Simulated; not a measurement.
**CsDyPt: from a guess to a relaxed structure**

Where does this trial cell of CsDyPt go when cell and atoms are let free?

Program: an electronic-structure code. Level of theory: DFT PBE, scalar-relativistic, plane waves, PAW; 4f electrons in the core of a trivalent norm-conserving potential. These are calculated values, not measurements.

2 further runs of the same task are left out: 1 for a known fault of the program, 1 that didn't finish.

## 1. The structure to begin with

Symmetry: P-6m2, No. 187, hexagonal system. The conventional cell has a = 4.894 Å, b = 4.894 Å, c = 4.906 Å, α = 90.00°, β = 90.00°, γ = 120.00°. Cs (site symmetry -6m2) has 3 Pt at 2.83 Å in its first shell of neighbours. Dy (site symmetry -6m2) is surrounded by 6 Cs at 3.74 Å and 6 Pt at 3.74 Å. Pt (site symmetry -6m2) has 3 Cs at 2.83 Å in its first shell of neighbours.

Coordinates:

```
CELL_PARAMETERS angstrom
4.89373 0.00000 0.00000
-2.44687 4.23810 0.00000
0.00000 0.00000 4.90595
ATOMIC_POSITIONS crystal
Cs 0.33333 0.66667 0.50000
Dy 0.66667 0.33333 0.00000
Pt 0.00000 0.00000 0.50000
```

The cell is invented: species swapped into a database cell of NdCuSi (P-6m2, No. 187), with Dy on the Nd sites, Cs on the Si sites and Pt on the Cu sites. Lengths come from tabulated atomic sizes and are only a guess.

## 2. A first look at the guess

File input.yaml:

```yaml
crystal:
  lattice:
    - [4.89373387, 0.0, 0.0]
    - [-2.44686694, 4.23809785, 0.0]
    - [0.0, 0.0, 4.90595084]
  atoms:
    - { symbol: Cs, position: [0.33333333, 0.66666667, 0.5] }
    - { symbol: Dy, position: [0.66666667, 0.33333333, 0.0] }
    - { symbol: Pt, position: [0.0, 0.0, 0.5] }
basis:
  ecutwfc: 630
kpoints:
  mp_grid: { grid: [6, 6, 4] }
hamiltonian:
  xc: pbe
  pseudopotentials:
    kind: paw
    paw: { Dy: "pseudopotentials/pbe/nc/lanthanide_3plus/Dy.nc.paw" }
scf:
  occupations: { method: gaussian, width: 0.1 }
  lower_state_search: "off"
output:
  forces: true
  stress: true
  eigenvalues: true
```

Started as:

```console
$ dft run input.yaml --threads 1 --pin off --max-ram 2560MiB --backend cpu --events-out ev --progress --plain --runs-dir out
```

What it wrote, shortened:

```text
[...]
SCF converged after 10 iterations
Free energy (F): -19372.341058 eV
[...]
E sigma→0 (E₀):  -19372.338564 eV
Entropy (-TS):   -0.004990 eV (-1.663 meV/atom)
Fermi energy:    9.688731 eV
[...]
--- Forces (eV/Å), atoms counted from 1 ---
  atom   1  Cs    -0.00000000    -0.00000000     0.00000000
  atom   2  Dy    -0.00000000     0.00000000     0.00000000
  atom   3  Pt     0.00000000     0.00000000    -0.00000000
[...]
--- Stress (GPa, compression-positive) ---
        0.558178       0.000000       0.000000
        0.000000       0.558178       0.000000
        0.000000       0.000000      -4.638087
  P = ⅓ Tr σ = -1.1739 GPa (-11.739 kbar)
--- Band table (eV; the first three rows and the last of 21) ---
  k-point 0: bands = ["-88.0532", "-42.3962", "-42.3962", "-42.1189", "-39.9519", "-15.6403", "-15.5470", "-15.5470", "-12.4290", "0.1913", "0.1913", "0.6945", "5.4997", "6.9194", "7.2081", "7.2081", "7.9315", "7.9315", "9.6178", "10.4631", "10.4631", "10.8231", "10.8231"]
[...]
```

Wall time 25 s (1 thread of AMD EPYC (Zen 3), shared host); peak memory 0.41 GiB.

Read-out: pressure -1.2 GPa, largest force 0.00 eV/Å, gap on this mesh none (metal). The coarse relaxation is skipped.

(Part 1 of 3 ends here.)
